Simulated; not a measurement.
# Sr2Re: from a guess to a relaxed structure, part 2 of 3

Where does this trial cell of Sr2Re go when cell and atoms are let free?

DFT PBE, scalar-relativistic, plane waves, PAW. The steps go on from the part before.

### Step 5. Final relaxation

The end of the coarse run is made exact in the group found at a tolerance of 0.06 Å and reduced to its primitive cell.

Contents of input.yaml:

```yaml
crystal:
  lattice:
    - [0.0, 3.6990511294, 3.6990511294]
    - [3.6990511294, 0.0, 3.6990511294]
    - [3.6990511294, 3.6990511294, 0.0]
  atoms:
    - { symbol: Sr, position: [0.25, 0.25, 0.25] }
    - { symbol: Sr, position: [0.75, 0.75, 0.75] }
    - { symbol: Re, position: [0.0, 0.0, 0.0], spin: 1.93 }
basis:
  ecutwfc: 420
kpoints:
  mp_grid: { grid: [12, 12, 12] }
hamiltonian:
  xc: pbe
scf:
  occupations: { method: gaussian, width: 0.1 }
output:
  forces: true
  stress: true
  eigenvalues: true
  populations: true
  write_density: true
  write_potential: true
  elf: true
  volumetric_format: npy
magnetization:
  spin_polarized: true
relax:
  adjacent_minimum: "off"
  f_tol: 0.01
  max_steps: 80
  cell: { stress_tol: 0.05 }
```

Run with:

```bash
$ dft run input.yaml --threads 1 --pin off --max-ram 2048MiB --backend cpu --events-out ev --progress --plain --runs-dir out
```

What it wrote:

```text
Warning: RAYON_NUM_THREADS=1 ignored (pool sized by the plan → 1); use --threads N
Engine: dft, x86_64-unknown-linux-gnu
Pseudopotentials: kind: paw
Pseudopotential: Sr, paw, valence charge 10, recommended cutoff 420 eV (normal), Sr.paw
Pseudopotential: Re, paw, valence charge 15, recommended cutoff 420 eV (normal), Re.paw
Functional definition: PBE
  parameter kappa = 0.804
  parameter beta = 0.06672455060314922
  exchange = pbe_x(kappa = kappa, mu = beta*pi^2/3)
  correlation = pbe_c(beta = beta)
Crystal: 3 atoms, lattice volume = 101.228 Å³
Basis set: ecut = 420 eV, 1989 PW (Γ), exchange–correlation on 72×72×72 points (8 copies of the dense FFT grid, shifted against one another)
Bands: 23, of which v1, the nominal top of the filled ones, is band 18 counted from 1 (17 counted from 0)
Symmetry: 48 space group operations
Space group: Fm-3m (ITA 225), of the structure as read, at distance tolerance 4.7e-5 Å
Magnetic group: BNS 225.116 (UNI 1618), of the structure as read, at distance tolerance 4.7e-5 Å
k-points: 72 of 1728
Non-local potential: Sr, projectors of the file, l = 0: 3, l = 1: 2, l = 2: 2
Non-local potential: Re, projectors of the file, l = 0: 3, l = 1: 2, l = 2: 2, l = 3: 1
PAW form: soft (Blöchl's): semilocal exchange-correlation on the pseudo side does not see the compensation charge
PAW one-centre angular grid: Sr, 110 points (default); XC on 64 Gauss nodes
PAW one-centre angular grid: Re, 590 points (default); XC on 64 Gauss nodes
Initial density: superposition of atomic densities (chi_scale 0.1, normalization cell, long waves kept (reshape's long-wave potential 0.00 eV rms))
Starting moments: Σ|m| = 1.93 μB on 1 of 3 sites
Initial wavefunctions: pseudopotential atomic-orbital guess
Functional: x = pbe(κ = 0.804, μ = 0.2195149727645171), c = pbe(β = 0.06672455060314922)
iter 1 solved again at ethr=3.09e-3 eV; its pass at ethr=3.10e-3 eV (dr2=1.08e0 eV) is discarded
SCF iter   1: F=—  HF=-17952.698483 eV  |F-HF|=—  |Δ(HF+E_count)|=         —  Δρ=1.42e-2 (↑1.42e-2 ↓1.23e-2)  dr2=1.10e0  dr2_m=2.30e-2  M=2.093 μB ∫|m|=2.209 μB  β_m=0.30  ethr=3.09e-3  ⟨swp⟩=1.0  Hψ=22745  notcnv=0
Mixer restart at iter 1: flushing history
preconditioner: auto → Kerker (q_TF=auto, 2.286 Å⁻¹)  [metal: Δε(μ)=0.006 eV  Ē_g=2.887 eV  σ=0.100 eV  W_gap=0.04  n_scr=14 (ndim 8)  ℏωp=12.2 eV  f_vac=0.000  D(μ)=5.01/eV (n_scr^D=58)]
spin=Collinear: Kerker preconditioning applied to the charge; magnetization (m = ρ↑ − ρ↓) channel mixes plain (no charge-response kernel on spin).
SCF iter   2: F=—  HF=-17952.425359 eV  |F-HF|=—  |Δ(HF+E_count)|=   2.73e-1  Δρ=8.14e-3 (↑8.14e-3 ↓7.87e-3)  dr2=3.43e-1  dr2_m=1.43e-2  M=2.080 μB ∫|m|=2.225 μB  β_m=0.48  ethr=3.09e-3  ⟨swp⟩=2.0  Hψ=4457  notcnv=0
SCF iter   3: F=—  HF=-17952.444764 eV  |F-HF|=—  |Δ(HF+E_count)|=   1.94e-2  Δρ=4.19e-3 (↑4.19e-3 ↓4.02e-3)  dr2=1.51e-1  dr2_m=3.78e-3  M=2.010 μB ∫|m|=2.244 μB  β_m=0.74  ethr=9.79e-4  ⟨swp⟩=3.1  Hψ=5678  notcnv=0  defer=2
SCF iter   4: F=—  HF=-17952.548583 eV  |F-HF|=—  |Δ(HF+E_count)|=         —  Δρ=2.85e-3 (↑2.85e-3 ↓2.07e-3)  dr2=3.76e-2  dr2_m=5.04e-4  M=1.832 μB ∫|m|=2.225 μB  β_m=0.74  ethr=4.31e-4  ⟨swp⟩=2.7  Hψ=5861  notcnv=0  defer=29
Mixer restart at iter 4: flushing history
SCF iter   5: F=—  HF=-17952.561739 eV  |F-HF|=—  |Δ(HF+E_count)|=   1.32e-2  Δρ=1.17e-3 (↑8.62e-4 ↓1.17e-3)  dr2=4.80e-3  dr2_m=4.39e-4  M=1.861 μB ∫|m|=2.264 μB  β_m=0.82  ethr=1.07e-4  ⟨swp⟩=2.0  Hψ=4929  notcnv=0  defer=33
SCF iter   6: F=—  HF=-17952.561907 eV  |F-HF|=—  |Δ(HF+E_count)|=   1.68e-4  Δρ=5.49e-4 (↑4.54e-4 ↓5.49e-4)  dr2=1.98e-3  dr2_m=7.13e-5  M=1.857 μB ∫|m|=2.277 μB  β_m=0.91  ethr=1.37e-5  ⟨swp⟩=1.6  Hψ=3588  notcnv=0  defer=34
SCF iter   7: F=—  HF=-17952.562005 eV  |F-HF|=—  |Δ(HF+E_count)|=   9.86e-5  Δρ=2.10e-4 (↑2.10e-4 ↓1.81e-4)  dr2=3.25e-4  dr2_m=2.35e-6  M=1.847 μB ∫|m|=2.290 μB  β_m=0.95  ethr=5.65e-6  ⟨swp⟩=1.7  Hψ=3682  notcnv=0  defer=34
SCF iter   8: F=—  HF=-17952.562137 eV  |F-HF|=—  |Δ(HF+E_count)|=   1.31e-4  Δρ=4.58e-5 (↑3.38e-5 ↓4.58e-5)  dr2=1.03e-5  dr2_m=2.64e-7  M=1.846 μB ∫|m|=2.299 μB  β_m=0.98  ethr=9.29e-7  ⟨swp⟩=2.1  Hψ=4347  notcnv=0  defer=38
SCF iter   9: F=—  HF=-17952.562144 eV  |F-HF|=—  |Δ(HF+E_count)|=   7.44e-6  Δρ=1.35e-5 (↑9.29e-6 ↓1.35e-5)  dr2=6.40e-7  dr2_m=2.52e-8  M=1.845 μB ∫|m|=2.300 μB  β_m=0.99  ethr=2.96e-8  ⟨swp⟩=2.3  Hψ=4544  notcnv=0  defer=38
SCF iter  10: F=—  HF=-17952.562145 eV  |F-HF|=—  |Δ(HF+E_count)|=   7.18e-7  Δρ=8.30e-6 (↑3.27e-6 ↓8.30e-6)  dr2=2.29e-7  dr2_m=1.42e-8  M=1.845 μB ∫|m|=2.300 μB  β_m=0.99  ethr=1.83e-9  ⟨swp⟩=2.0  Hψ=4131  notcnv=0  defer=38
SCF iter  11: F=—  HF=-17952.562145 eV  |F-HF|=—  |Δ(HF+E_count)|=   6.20e-8  Δρ=8.26e-7 (↑7.63e-7 ↓8.26e-7)  dr2=8.79e-10  dr2_m=3.27e-10  M=1.845 μB ∫|m|=2.300 μB  β_m=1.00  ethr=6.54e-10  ⟨swp⟩=2.0  Hψ=4113  notcnv=0  defer=38
SCF iter  12: F=-17952.562145 eV  HF=-17952.562145 eV  |F-HF|=5.86e-9  |Δ(HF+E_count)|=   3.02e-9  Δρ=1.19e-6 (↑5.12e-7 ↓1.19e-6)  dr2=6.80e-9  dr2_m=1.69e-10  M=1.845 μB ∫|m|=2.300 μB  ethr=2.51e-12  ⟨swp⟩=7.7  Hψ=21465  notcnv=0
SCF 1 converged in 12 iterations: F = -17952.562145 eV  dr2 = 6.80e-9
relax step   1: F+E_penalty+E_count = -17952.56214474 eV  Δ(F+E_penalty+E_count) = +0.000e0 eV  max|allowed force component| = 7.324e-18 eV/Å  Δτ_max = 0.0000 Å  P = +1.363 GPa  Ω = 101.228 Å³  (12 SCF iters, dr2 threshold 1.00e-7 eV, accepted)
[... 18 lines left out ...]
relax step   2: F+E_penalty+E_count = -17952.58400317 eV  Δ(F+E_penalty+E_count) = -2.186e-2 eV  max|allowed force component| = 9.792e-17 eV/Å  Δτ_max = 0.0000 Å  P = +0.447 GPa  Ω = 105.265 Å³  energy of the carried Pulay correction = -4.992e-4 eV  (9 SCF iters, dr2 threshold 3.00e-7 eV, accepted)
[... 13 lines left out ...]
relax step   3: F+E_penalty+E_count = -17952.58688983 eV  Δ(F+E_penalty+E_count) = -2.887e-3 eV  max|allowed force component| = 7.247e-17 eV/Å  Δτ_max = 0.0000 Å  P = +0.041 GPa  Ω = 107.350 Å³  energy of the carried Pulay correction = -7.496e-4 eV  (8 SCF iters, dr2 threshold 3.00e-7 eV, accepted)
[... 14 lines left out ...]
relax step   4: F+E_penalty+E_count = -17952.58763942 eV  Δ(F+E_penalty+E_count) = -7.496e-4 eV  max|allowed force component| = 7.479e-17 eV/Å  Δτ_max = 0.0000 Å  P = +0.041 GPa  Ω = 107.350 Å³  stress off target by 4.08e-2 GPa  SCF on the basis re-selected at this cell (its energy is not comparable with the rows above)  (9 SCF iters)
basis re-selected at this cell: Δ(F+E_penalty+E_count) = -7.496e-4 eV, ΔP = -0.000 GPa vs the last step (what re-selecting the basis moved, of the pressure what is left beyond the Pulay correction that the steps carried, after the strain that the cell walked since its last selection, with what the two solves' SCF thresholds leave and, on support functions, any second-order correction that the steps lacked; it is no measure of the basis error at this ecutwfc). This SCF's stress stands 4.08e-2 GPa from its target on what of the cell is left free (relax.cell.stress_tol is 5.00e-2 GPa) and its largest allowed force component is 7.48e-17 eV/Å (relax.f_tol is 1.00e-2 eV/Å): within both
SCF converged after 9 iterations
Magnetization: 2.1792 μB (18.5896 up, 16.4104 down)
Absolute magnetization: 2.5601 μB (∫|ρ↑−ρ↓|, with the PAW one-centre terms)
Spin contamination: 0.1336 ħ² per cell (⟨S²⟩ above its minimum at these occupations)
Per-site moments (μB) at R_I (Å): [(0.0031925784348053247, 1.3475520252530149), (0.0031925784348055377, 1.3475520252530149), (2.019177611858796, 1.3475520252530149)]
Free energy (F): -17952.587639 eV
Harris-Foulkes:  -17952.587639 eV  (|F-HF|=3.64e-12)
Internal energy: -17952.564954 eV  (E = F + TS)
E sigma→0 (E₀):  -17952.576297 eV
Entropy (-TS):   -0.022685 eV (-7.562 meV/atom)
Fermi energy:    7.777845 eV
--- Per-component energies (eV) ---
  E_band       = -488.426532
  E_kinetic    = 1024.725136
  E_local      = -3106.746217  (includes V_loc(G=0)·N_el)
  E_nonlocal   = 461.424657
  E_hartree    = 989.775645
  E_xc         = -744.635828
  E_vxc        = -620.567595  (∫ρ·V_xc dr)
  E_paw        = -14050.339784  (= ΣΔE_a)
  E_vpaw       = -226.813662  (= ΣTr[D̂ρ^β])
  E_aug_tail   = -0.000079  (compensation charges beyond the density's cutoff)
  E_ewald      = -2526.768484
  E_smearing   = -0.022685  (= −TS)
  E_closure    = 0.000000  (closes the sum)
  Σ components = -17952.587639   (vs F -17952.587639, Δ=0.00e0)
--- Forces (eV/Å), atoms counted from 1 ---
  atom   1  Sr     0.00000000     0.00000000     0.00000000
  atom   2  Sr    -0.00000000    -0.00000000    -0.00000000
  atom   3  Re    -0.00000000     0.00000000     0.00000000
  max |Σ_I F_I| component: 3.24e-17 eV/Å
--- Stress (GPa, compression-positive) ---
        0.040811       0.000000       0.000000
        0.000000       0.040811       0.000000
        0.000000       0.000000       0.040811
  P = ⅓ Tr σ = 0.0408 GPa (0.408 kbar)
--- Band table (eV; the first three rows and the last of 144) ---
  k-point 0 ↑: bands = ["-71.4635", "-33.5225", "-33.5225", "-33.5225", "-27.2921", "-27.2184", "-9.4629", "-9.4629", "-9.4629", "-9.1785", "-9.1785", "-9.1785", "3.3673", "6.5303", "6.5303", "6.8000", "6.8000", "6.8000", "8.5110", "8.5110", "8.5110", "11.2057", "11.2057"]
  k-point 1 ↑: bands = ["-71.4635", "-33.5225", "-33.5225", "-33.5225", "-27.2907", "-27.2197", "-9.4584", "-9.4583", "-9.4583", "-9.1864", "-9.1837", "-9.1837", "3.4359", "6.5459", "6.5459", "6.7696", "6.7915", "6.7915", "8.4042", "8.5604", "8.5604", "11.2044", "11.2044"]
  k-point 2 ↑: bands = ["-71.4635", "-33.5227", "-33.5225", "-33.5225", "-27.2867", "-27.2233", "-9.4455", "-9.4450", "-9.4450", "-9.2084", "-9.1989", "-9.1989", "3.6336", "6.5898", "6.5898", "6.6909", "6.7689", "6.7689", "8.1470", "8.7002", "8.7002", "11.2090", "11.2090"]
  k-point 71 ↓: bands = ["-70.6187", "-32.4034", "-32.4034", "-32.4029", "-27.2522", "-27.2522", "-9.5495", "-9.5307", "-9.3328", "-9.3328", "-9.1389", "-9.1320", "5.9564", "6.9757", "7.0904", "7.0904", "7.8916", "8.0640", "8.8096", "8.8096", "9.8955", "10.8211", "10.9021"]
--- Relaxed structure (3 steps of the walk, 3 accepted, 1 SCFs on fresh bases) ---
  F+E_penalty+E_count = -17952.58763942 eV   max|allowed force component| = 7.479e-17 eV/Å   (the final SCF, on the basis selected at the relaxed cell)
  cell:  # Å, volume = 107.3502 Å³
    - [-3.4712221974101204e-34, 3.7721673916453504, 3.7721673916453504]
    - [3.7721673916453504, 7.149443883656625e-34, 3.7721673916453504]
    - [3.7721673916453504, 3.7721673916453504, 1.1146126321959237e-35]
  atoms:
    - { symbol: Sr, position: [0.25, 0.25, 0.25] }
    - { symbol: Sr, position: [0.75, 0.75, 0.75] }
    - { symbol: Re, position: [-1.825908613475574e-35, 2.753325562696338e-34, -3.236016255565626e-35] }
--- Löwdin populations: 3 sites ---
  site symbol       q [e]    m [muB]
     0     Sr      8.9011    -0.0536
     1     Sr      8.9011    -0.0536
     2     Re     16.2464     2.3851
  spilling = 0.027182 (of n_electrons = 35.000000)
```

Wall time 50 s (1 thread of Intel Xeon 6975P-C (Granite Rapids), shared host); peak memory 0.62 GiB.

Step by step:

| step | energy from step 1 (eV/cell) | largest force component (eV/Å) | pressure (GPa) | volume (Å³) |
| --- | --- | --- | --- | --- |
| 1 | 0.0000 | 0.0000 | 1.36 | 101.23 |
| 2 | -0.0219 | 0.0000 | 0.45 | 105.26 |
| 3 | -0.0247 | 0.0000 | 0.04 | 107.35 |
| 4 | -0.0255 | 0.0000 | 0.04 | 107.35 |

Step 1 is the start. Step 4 repeats the geometry before it on a plane-wave basis chosen anew for that cell, so its energy need not be comparable with the rows above.

Lengths and angles in the start's conventional setting:

|  | before | after | change |
| --- | --- | --- | --- |
| a (Å) | 7.398 | 7.544 | +2.0 % |
| b (Å) | 7.398 | 7.544 | +2.0 % |
| c (Å) | 7.398 | 7.544 | +2.0 % |
| volume (Å³/atom) | 33.74 | 35.78 | +6.0 % |
| shortest distance (Å) | 3.203 | 3.267 | +2.0 % |
| space group (0.01 Å) | Fm-3m | Fm-3m | same |

Forces and stress were held to the start's 48 operations: a distortion of lower symmetry was not tested.

Site by site:

```csv
atom,moment in the atom's sphere (μB),Löwdin electrons
Sr1,0.00,8.90
Sr2,0.00,8.90
Re3,2.02,16.25
```

The Löwdin counts miss 0.95 of the 35 electrons, which the atomic orbitals do not span, so they are no charges.

The maps below are laid out on this run's own conventional cell (a, b, c = 7.544, 7.544, 7.544 Å).

Density in a lattice plane of the grid's cell (edges 7.54 and 7.54 Å, at 0.250 of the third edge), which holds Sr.

Ten even steps from ' ' (0.06 e/Å³) to '@' (2.57 e/Å³):
```
                                                
            ..                      ..          
        ::==++==::              ::==++==::      
      ..**@@@@@@**..          ..**@@@@@@**..    
      ::%%@@**@@%%::          ::%%@@**@@%%::    
      ..**@@@@@@**..          ..**@@@@@@**..    
        ::==++==::              ::==++==::      
            ..                      ..          
                                                
                                                
                                                
            ..                      ..          
        ::==++==::              ::==++==::      
      ..**@@@@@@**..          ..**@@@@@@**..    
      ::%%@@**@@%%::          ::%%@@**@@%%::    
      ..**@@@@@@**..          ..**@@@@@@**..    
        ::==++==::              ::==++==::      
            ..                      ..          
                                                
                                                
```
Columns run along the first of these edges and rows up along the second, over one cell in 24 and 20 even steps from the bottom left corner. Atoms in the plane (fractional): Sr at (0.25, 0.25), Sr at (0.75, 0.75), Sr at (0.25, 0.75), Sr at (0.75, 0.25).

ELF in the same plane.

Values, 12 rows by 12 columns:
```
0.43 0.21 0.10 0.22 0.10 0.21 0.43 0.21 0.10 0.22 0.10 0.21
0.21 0.10 0.78 0.83 0.78 0.10 0.21 0.10 0.78 0.83 0.78 0.10
0.12 0.22 0.83 0.05 0.83 0.22 0.12 0.22 0.83 0.05 0.83 0.22
0.21 0.10 0.78 0.83 0.78 0.10 0.21 0.10 0.78 0.83 0.78 0.10
0.43 0.21 0.10 0.22 0.10 0.21 0.43 0.21 0.10 0.22 0.10 0.21
0.50 0.43 0.21 0.12 0.21 0.43 0.50 0.43 0.21 0.12 0.21 0.43
0.43 0.21 0.10 0.22 0.10 0.21 0.43 0.21 0.10 0.22 0.10 0.21
0.21 0.10 0.78 0.83 0.78 0.10 0.21 0.10 0.78 0.83 0.78 0.10
0.12 0.22 0.83 0.05 0.83 0.22 0.12 0.22 0.83 0.05 0.83 0.22
0.21 0.10 0.78 0.83 0.78 0.10 0.21 0.10 0.78 0.83 0.78 0.10
0.43 0.21 0.10 0.22 0.10 0.21 0.43 0.21 0.10 0.22 0.10 0.21
0.50 0.43 0.21 0.12 0.21 0.43 0.50 0.43 0.21 0.12 0.21 0.43
```
Columns run along the first of these edges and rows up along the second, over one cell in 12 and 12 even steps from the bottom left corner. Atoms in the plane (fractional): Sr at (0.25, 0.25), Sr at (0.75, 0.75), Sr at (0.25, 0.75), Sr at (0.75, 0.25).

Both are smooth fields of the valence electrons: close to the nuclei they are not physical.

Spin density (up less down) in a lattice plane of the grid's cell (edges 7.54 and 7.54 Å, at 0.250 of the third edge), which holds Sr.

Ten even steps from '0' (-0.01 e/Å³) to '9' (0.00 e/Å³):
```
666530003566666530003566
666531013566666531013566
444454245444444454245444
111279797211111279796211
000057274000000047275000
111269797211111279797211
444454245444444454245444
666531013566666531013566
666530003566666530003566
666530003566666530003566
666530003566666530003566
666531013566666531013566
444454245444444454245444
111279796211111279797211
000047275000000057274000
111279797211111269797211
444454245444444454245444
666531013566666531013566
666530003566666530003566
666530003566666530003566
```
Columns run along the first of these edges and rows up along the second, over one cell in 24 and 20 even steps from the bottom left corner. Atoms in the plane (fractional): Sr at (0.25, 0.25), Sr at (0.75, 0.75), Sr at (0.25, 0.75), Sr at (0.75, 0.25).

Maxima of ELF outside the ion cores: 0.51 between the atoms, 1.8 Å from Re.

[end of part 2 of 3]
